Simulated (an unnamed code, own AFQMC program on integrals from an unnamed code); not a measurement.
# Ga₂GeH (quartet): AFQMC on the coupled-cluster ladder at scale of all distances = 1.286, cc-pVDZ

Aim: compute Ga₂GeH (quartet) with auxiliary-field quantum Monte Carlo on the same integrals as coupled cluster, and set the energies side by side.

Method: cc-pVDZ, frozen cores; program: unnamed code, Gaussian basis, and an in-house AFQMC program on its integrals; all values are calculated.

To be run: PBE (unrestricted); r2SCAN (unrestricted); PBE0 (unrestricted); B3LYP (unrestricted); B2PLYP (unrestricted); CCSD(T) on UHF; CCSDT(Q) on UHF; Phaseless AFQMC, CISD trial on UHF.

2 further runs of the same task are left out: 2 that didn't finish. Runs told in other sessions of the task aren't counted.

## Step 1: What is computed

The geometry derives from a PBE0/def2-TZVP stationary point (not a proven minimum). All distances are scaled together. No spin-orbit coupling is included. The filled d shell of Ga, Ge may be among the frozen orbitals whatever the setting's name suggests.

4 atoms, charge 0, spin multiplicity 4.

Atoms are counted from 1 here; the program's logs count them from 0.

No contacts short enough for the rule that draws bonds.

## Step 2: PBE (unrestricted)

in.yaml reads:

```yaml
crystal:
  periodic: [false, false, false]
  atoms:
    - {symbol: Ga, position_ang: [0.000007, -0.301223, 2.915604]}
    - {symbol: Ga, position_ang: [0.000003, -0.665230, -0.441456]}
    - {symbol: Ge, position_ang: [0.000007, -0.272208, -3.557742]}
    - {symbol: H, position_ang: [-0.000016, 1.238661, 1.083594]}
basis:
  gaussian: {orbitals: cc-pVDZ}
magnetization: {spin_polarized: true, initial_magnetization: 3}
hamiltonian: {xc: {name: PBE}}
output: {orbitals: {seedname: orbitals}}
```

On the command line:

```console
> dft run in.yaml --threads 1 --pin off --events-out ev --progress --plain --max-ram 1382MiB
```

The program printed:

```text
Functional definition: PBE
  name "PBE"
  cite "Perdew, Burke & Ernzerhof, Phys. Rev. Lett. 77, 3865 (1996) doi:10.1103/PhysRevLett.77.3865"
  parent pbe
  parameter kappa = 0.804
  parameter beta = 0.06672455060314922
  exchange = pbe_x(kappa = kappa, mu = beta*pi^2/3)
  correlation = pbe_c(beta = beta)
1013 factors; integrals over basis functions are off by at most 9.7e-4 eV
mean field evaluation 1: about -161258.4793 eV, gradient 1.3e1 eV
mean field evaluation 2: about -161228.0731 eV, gradient 4.0e1 eV
mean field evaluation 4: about -161258.5971 eV, gradient 1.1e1 eV
mean field evaluation 8: about -161260.4946 eV, gradient 2.3e-1 eV
mean field evaluation 16: about -161260.4945 eV, gradient 5.2e-4 eV
mean field evaluation 32: about -161256.7046 eV, gradient 1.0e1 eV
mean field evaluation 64: about -161258.8659 eV, gradient 2.7e0 eV
mean field evaluation 96: about -161260.2881 eV, gradient 2.0e0 eV
mean field -161260.49447376 eV, -5926.2138656217 hartree, gradient 2.1e-5 eV, S^2 3.754316; 8 other end points of the search recorded, 0 dependent functions left out
reference -161260.49451409 eV, -5926.2138671038 hartree; 49, 46 occupied and 37, 40 virtual orbitals, 1013 factors
Total energy: -161260.49451409 eV, -5926.2138671038 hartree
```

Run time: 12 s. Hardware: 1 thread of Intel Xeon 6975P-C (Granite Rapids), shared host.

From the report: ⟨S²⟩ of the determinant 3.754 (pure quartet: 3.75).

## Step 3: r2SCAN (unrestricted)

Edit in.yaml of step 2 so:

```diff
@@ -10,3 +10,2 @@
 magnetization: {spin_polarized: true, initial_magnetization: 3}
-hamiltonian: {xc: {name: PBE}}
-output: {orbitals: {seedname: orbitals}}
+hamiltonian: {xc: {name: r2SCAN}}
```

Launched as before.

The program printed, shortened:

```text
Functional definition: r2SCAN
  name "r2SCAN"
  cite "Furness, Kaplan, Ning, Perdew & Sun, J. Phys. Chem. Lett. 11, 8208 (2020) doi:10.1021/acs.jpclett.0c02405"
  cite "Furness, Kaplan, Ning, Perdew & Sun, J. Phys. Chem. Lett. 11, 9248 (2020) doi:10.1021/acs.jpclett.0c03077"
  parent r2scan
[...]
1013 factors; integrals over basis functions are off by at most 9.7e-4 eV
[...]
mean field -161283.31171779 eV, -5927.0523838737 hartree, gradient 8.8e-5 eV, S^2 3.763656; 4 other end points of the search recorded, 0 dependent functions left out
reference -161283.31173369 eV, -5927.0523844580 hartree; 49, 46 occupied and 37, 40 virtual orbitals, 1013 factors
Total energy: -161283.31173369 eV, -5927.0523844580 hartree
```

It took 17 s on 1 thread of Intel Xeon 6975P-C (Granite Rapids), shared host.

From the report: ⟨S²⟩ of the determinant 3.764 (pure quartet: 3.75).

## Step 4: PBE0 (unrestricted)

Edit in.yaml of step 3 so:

```diff
@@ -10,2 +10,3 @@
 magnetization: {spin_polarized: true, initial_magnetization: 3}
-hamiltonian: {xc: {name: r2SCAN}}
+hamiltonian: {xc: {name: PBE0}}
+output: {orbitals: {seedname: orbitals}}
```

Same command.

The program printed, shortened:

```text
Functional definition: PBE0
  name "PBE0"
  cite "Adamo & Barone, J. Chem. Phys. 110, 6158 (1999) doi:10.1063/1.478522"
  cite "Perdew, Burke & Ernzerhof, Phys. Rev. Lett. 77, 3865 (1996) doi:10.1103/PhysRevLett.77.3865"
  parent pbe
[...]
1013 factors; integrals over basis functions are off by at most 9.7e-4 eV
[...]
mean field -161263.64279460 eV, -5926.3295642785 hartree, gradient 6.0e-5 eV, S^2 3.759545; 6 other end points of the search recorded, 0 dependent functions left out
reference -161263.64282462 eV, -5926.3295653816 hartree; 49, 46 occupied and 37, 40 virtual orbitals, 1013 factors
Total energy: -161263.64282462 eV, -5926.3295653816 hartree
```

Wall time 12 s (1 thread of Intel Xeon 6975P-C (Granite Rapids), shared host); peak memory 0.39 GiB.

From the report: ⟨S²⟩ of the determinant 3.760 (pure quartet: 3.75).

## Step 5: B3LYP (unrestricted)

Edit in.yaml of step 4 so:

```diff
@@ -10,3 +10,2 @@
 magnetization: {spin_polarized: true, initial_magnetization: 3}
-hamiltonian: {xc: {name: PBE0}}
-output: {orbitals: {seedname: orbitals}}
+hamiltonian: {xc: {name: B3LYP}}
```

The command is unchanged.

The program printed, shortened:

```text
Functional definition: B3LYP
  name "B3LYP"
  cite "Stephens, Devlin, Chabalowski & Frisch, J. Phys. Chem. 98, 11623 (1994) doi:10.1021/j100096a001"
  cite "Becke, Phys. Rev. A 38, 3098 (1988) doi:10.1103/PhysRevA.38.3098"
  cite "Lee, Yang & Parr, Phys. Rev. B 37, 785 (1988) doi:10.1103/PhysRevB.37.785"
  cite "Vosko, Wilk & Nusair, Can. J. Phys. 58, 1200 (1980) doi:10.1139/p80-159"
[...]
1013 factors; integrals over basis functions are off by at most 9.7e-4 eV
[...]
mean field -161288.90091907 eV, -5927.2577832323 hartree, gradient 4.6e-5 eV, S^2 3.755685; 8 other end points of the search recorded, 0 dependent functions left out
reference -161288.90116105 eV, -5927.2577921246 hartree; 49, 46 occupied and 37, 40 virtual orbitals, 1013 factors
Total energy: -161288.90116105 eV, -5927.2577921246 hartree
```

Wall time 16 s (1 thread of Intel Xeon 6975P-C (Granite Rapids), shared host); peak memory 0.47 GiB.

From the report: ⟨S²⟩ of the determinant 3.756 (pure quartet: 3.75).

## Step 6: B2PLYP (unrestricted)

Edit in.yaml of step 5 so:

```diff
@@ -10,2 +10,3 @@
 magnetization: {spin_polarized: true, initial_magnetization: 3}
-hamiltonian: {xc: {name: B3LYP}}
+hamiltonian: {xc: {name: B2PLYP}}
+correlation: {electrons: outside_noble_gas}
```

The command is unchanged.

The program printed, shortened:

```text
Functional definition: B2PLYP
  name "B2PLYP"
  cite "Grimme, J. Chem. Phys. 124, 034108 (2006) doi:10.1063/1.2148954"
  cite "Becke, Phys. Rev. A 38, 3098 (1988) doi:10.1103/PhysRevA.38.3098"
  cite "Lee, Yang & Parr, Phys. Rev. B 37, 785 (1988) doi:10.1103/PhysRevB.37.785"
[...]
1013 factors; integrals over basis functions are off by at most 9.7e-4 eV
[...]
mean field -161249.10731659 eV, -5925.7953953141 hartree, gradient 1.9e-6 eV, S^2 3.765007; 8 other end points of the search recorded, 0 dependent functions left out
42 core orbitals not correlated: weight in the atoms' cores, before any rotation towards them, 1.000 or more for the frozen orbitals, at most 0.000 for the correlated occupied ones
reference -161249.10746942 eV, -5925.7954009306 hartree; 7, 4 occupied and 37, 40 virtual orbitals, 1013 factors
second order -5.20200113 eV of doubles, -0.00000000 eV of singles
Total energy: -161250.51200973 eV, -5925.8470168348 hartree
```

It took 19 s on 1 thread of Intel Xeon 6975P-C (Granite Rapids), shared host; peak memory 0.47 GiB.

From the report: ⟨S²⟩ of the determinant 3.765 (pure quartet: 3.75).

## Step 7: CCSD(T) on UHF

Edit in.yaml of step 6 so:

```diff
@@ -10,3 +10,2 @@
 magnetization: {spin_polarized: true, initial_magnetization: 3}
-hamiltonian: {xc: {name: B2PLYP}}
-correlation: {electrons: outside_noble_gas}
+correlation: {method: ccsd_t, electrons: outside_noble_gas, hamiltonian_folder: ham}
```

Same command.

The program printed, shortened:

```text
Functional definition: HF
  name "HF"
  cite "Fock, Z. Phys. 61, 126 (1930) doi:10.1007/BF01340294"
  parent pbe
[...]
1013 factors; integrals over basis functions are off by at most 9.7e-4 eV
[...]
mean field -161152.92366244 eV, -5922.2607112199 hartree, gradient 2.2e-6 eV, S^2 3.792490; 15 other end points of the search recorded, 0 dependent functions left out
determinant -161152.92366244 eV, -5922.2607112199 hartree, with singles and doubles -161158.06904206 eV, -5922.4498004332 hartree
determinant -161151.91413880 eV, -5922.2236119104 hartree, with singles and doubles -161157.08601438 eV, -5922.4136748321 hartree
determinant -161151.82611161 eV, -5922.2203769706 hartree, with singles and doubles -161156.90863057 eV, -5922.4071560973 hartree
determinant -161151.77592168 eV, -5922.2185325249 hartree, with singles and doubles -161156.84177715 eV, -5922.4046992795 hartree
42 core orbitals not correlated: weight in the atoms' cores, before any rotation towards them, 1.000 or more for the frozen orbitals, at most 0.000 for the correlated occupied ones
reference -161152.92366244 eV, -5922.2607112199 hartree; 7, 4 occupied and 37, 40 virtual orbitals, 1013 factors
second order -3.82599034 eV of doubles, -0.00000000 eV of singles
cycle   1  -5.14490296 eV  change    4.8e-4 eV  update   4.2e-3
[...]
cycle  11  -5.14796358 eV  change   -9.7e-6 eV  update   8.5e-6
perturbative correction -0.19629576 eV, -0.0072137361 hartree
Total energy: -161158.26792178 eV, -5922.4571091281 hartree
```

It took 80 s on 1 thread of Intel Xeon 6975P-C (Granite Rapids), shared host; peak memory 0.35 GiB.

From the report: ⟨S²⟩ of the determinant 3.792 (pure quartet: 3.75); correlation -5.3443 eV; T1 0.037; largest double amplitude 0.08.

This run also writes the integrals to the folder ham.

## Step 8: CCSDT(Q) on UHF

Edit in.yaml of step 7 so:

```diff
@@ -10,2 +10,2 @@
 magnetization: {spin_polarized: true, initial_magnetization: 3}
-correlation: {method: ccsd_t, electrons: outside_noble_gas, hamiltonian_folder: ham}
+correlation: {method: ccsdt_q, electrons: outside_noble_gas}
```

Launched as before.

The program printed, shortened:

```text
Functional definition: HF
  name "HF"
  cite "Fock, Z. Phys. 61, 126 (1930) doi:10.1007/BF01340294"
  parent pbe
[...]
1709 factors; integrals over basis functions are off by at most 1.5e-7 eV
[...]
mean field -161152.92369892 eV, -5922.2607125605 hartree, gradient 3.4e-6 eV, S^2 3.792491; 15 other end points of the search recorded, 0 dependent functions left out
determinant -161152.92369892 eV, -5922.2607125605 hartree, with singles and doubles -161158.06908002 eV, -5922.4498018280 hartree
determinant -161151.91419067 eV, -5922.2236138164 hartree, with singles and doubles -161157.08607327 eV, -5922.4136769965 hartree
determinant -161151.82614826 eV, -5922.2203783175 hartree, with singles and doubles -161156.90866926 eV, -5922.4071575193 hartree
determinant -161151.77595819 eV, -5922.2185338667 hartree, with singles and doubles -161156.84181471 eV, -5922.4047006599 hartree
42 core orbitals not correlated: weight in the atoms' cores, before any rotation towards them, 1.000 or more for the frozen orbitals, at most 0.000 for the correlated occupied ones
reference -161152.92369892 eV, -5922.2607125605 hartree; 7, 4 occupied and 37, 40 virtual orbitals, 1709 factors
second order -3.82601453 eV of doubles, -0.00000000 eV of singles
cycle   1  -4.68655356 eV  change   -8.6e-1 eV  update   1.1e-1
[...]
cycle  31  -5.42088451 eV  change   -2.3e-8 eV  update   1.1e-6
perturbative correction -0.02092914 eV, -0.0007691316 hartree
Total energy: -161158.36551257 eV, -5922.4606955235 hartree
```

Run time: 3.3 min. Hardware: 1 thread of Intel Xeon 6975P-C (Granite Rapids), shared host; peak memory 0.65 GiB.

From the report: ⟨S²⟩ of the determinant 3.792 (pure quartet: 3.75); correlation -5.4418 eV; T1 0.048; largest double amplitude 0.09.

## Step 9: Phaseless AFQMC, CISD trial on UHF

It reads the integrals that the CCSD(T) run on this determinant wrote.

On the command line:

```console
> afqmc ham --method phaseless --trial cisd --walkers 60 --populations 1 --least-time 40 --time-step 0.005 --steps-per-block 50 --equilibration-blocks 40 --max-blocks 300 --target-error 0.0008 --factor-cut 1e-05 --start spin_pure --seed 2991 --release-times 0.24,0.51,0.99,1.62,2.4 --release-step 0.03 --release-every 4 --taylor-order 6
```

The program printed:

```text
orbitals 44  electrons 7 4  factors 325 of 1013
reference energy -5922.26071122 Eh
CCSD correlation -0.18918414 Eh in 17 cycles, weight of the determinant in the CISD state 0.7982
energy of the start -5922.448616 Eh
 block  time / (1/Eh)  mean weight  energy / Eh
     1     0.250  0.9999  -5922.445345
     2     0.500  0.9994  -5922.444891
     3     0.750  0.9983  -5922.445414
     4     1.000  1.0005  -5922.447215
     5     1.250  1.0006  -5922.450455
     6     1.500  1.0002  -5922.450876
     7     1.750  1.0018  -5922.452145
     8     2.000  1.0013  -5922.451430
     9     2.250  0.9993  -5922.455913
    10     2.500  0.9989  -5922.453670
    11     2.750  0.9995  -5922.454458
    16     4.000  0.9979  -5922.451566
    21     5.250  0.9986  -5922.455796
    26     6.500  1.0009  -5922.457545
    31     7.750  0.9990  -5922.457090
    36     9.000  0.9957  -5922.454832
    41    10.250  0.9997  -5922.457032
    46    11.500  1.0005  -5922.455535
    51    12.750  0.9992  -5922.458605
    56    14.000  1.0006  -5922.453939
    61    15.250  0.9999  -5922.455556
    66    16.500  0.9992  -5922.454724
    71    17.750  0.9986  -5922.457961
    76    19.000  1.0003  -5922.463243
    81    20.250  1.0029  -5922.461084
    86    21.500  1.0008  -5922.459120
    91    22.750  1.0016  -5922.459524
    96    24.000  1.0014  -5922.460259
   101    25.250  1.0004  -5922.468191
   106    26.500  1.0001  -5922.470929
   111    27.750  0.9997  -5922.456566
   116    29.000  0.9995  -5922.456246
   121    30.250  1.0003  -5922.454157
   126    31.500  1.0010  -5922.475738
   131    32.750  0.9997  -5922.457967
   136    34.000  0.9999  -5922.463574
   141    35.250  0.9995  -5922.461777
   146    36.500  1.0009  -5922.470582
   151    37.750  0.9998  -5922.460911
   156    39.000  0.9984  -5922.459849
   161    40.250  0.9997  -5922.460343
   166    41.500  0.9993  -5922.454984
   171    42.750  0.9985  -5922.456264
   176    44.000  1.0002  -5922.451846
   181    45.250  1.0003  -5922.461117
   186    46.500  1.0012  -5922.463669
   191    47.750  0.9997  -5922.467628
   196    49.000  1.0018  -5922.459127
blocks merged  error / Eh  count
     1  0.000375  160
     2  0.000483  80
     4  0.000628  40
     8  0.000705  20
    16  0.000742  10
released: time / (1/Eh)  energy / Eh  error  mean overlap
  0.24  -5922.459836  0.000463  1.0012
  0.51  -5922.460030  0.000593  1.0069
  0.99  -5922.461007  0.000785  0.9814
  1.62  -5922.461851  0.000793  0.9780
  2.40  -5922.461293  0.001190  0.9907
energy -5922.459576 +/- 0.000705 Eh
```

Energy -161158.3350 ± 0.0192 eV. Caveats: constraint bias not in the error.

## Step 10: AFQMC on the ladder

On the UHF determinant, counted from CCSDT(Q) (a yardstick, not exact):

```csv
level,energy (eV),from CCSDT(Q) (meV),statistical error (meV)
HF,-161152.9237,+5441.9,
MP2,-161156.7497,+1615.9,
CCSD,-161158.0716,+293.9,
CCSD(T),-161158.2679,+97.6,
CCSDT(Q),-161158.3655,0.0,
"Phaseless AFQMC, CISD trial, step 0.005, 60 walkers",-161158.3350,+30.5,19.2
```

The functionals' totals stand on their own zeros and serve differences with other points: PBE -161260.495 eV; r2SCAN -161283.312 eV; PBE0 -161263.643 eV; B3LYP -161288.901 eV; B2PLYP -161250.512 eV.

## Step 11: Outcome

| quantity | value |
| --- | --- |
| CCSD(T) on UHF from CCSDT(Q) | +97.6 meV |
| Phaseless AFQMC, CISD trial on UHF from CCSDT(Q) | +30.5 ± 19.2 meV |

What this shows: On UHF the phaseless walk with the CISD trial lies +30.5 meV from CCSDT(Q), within three error bars. Error bars are statistical and leave out the constraint, the time step and what remains of the start.
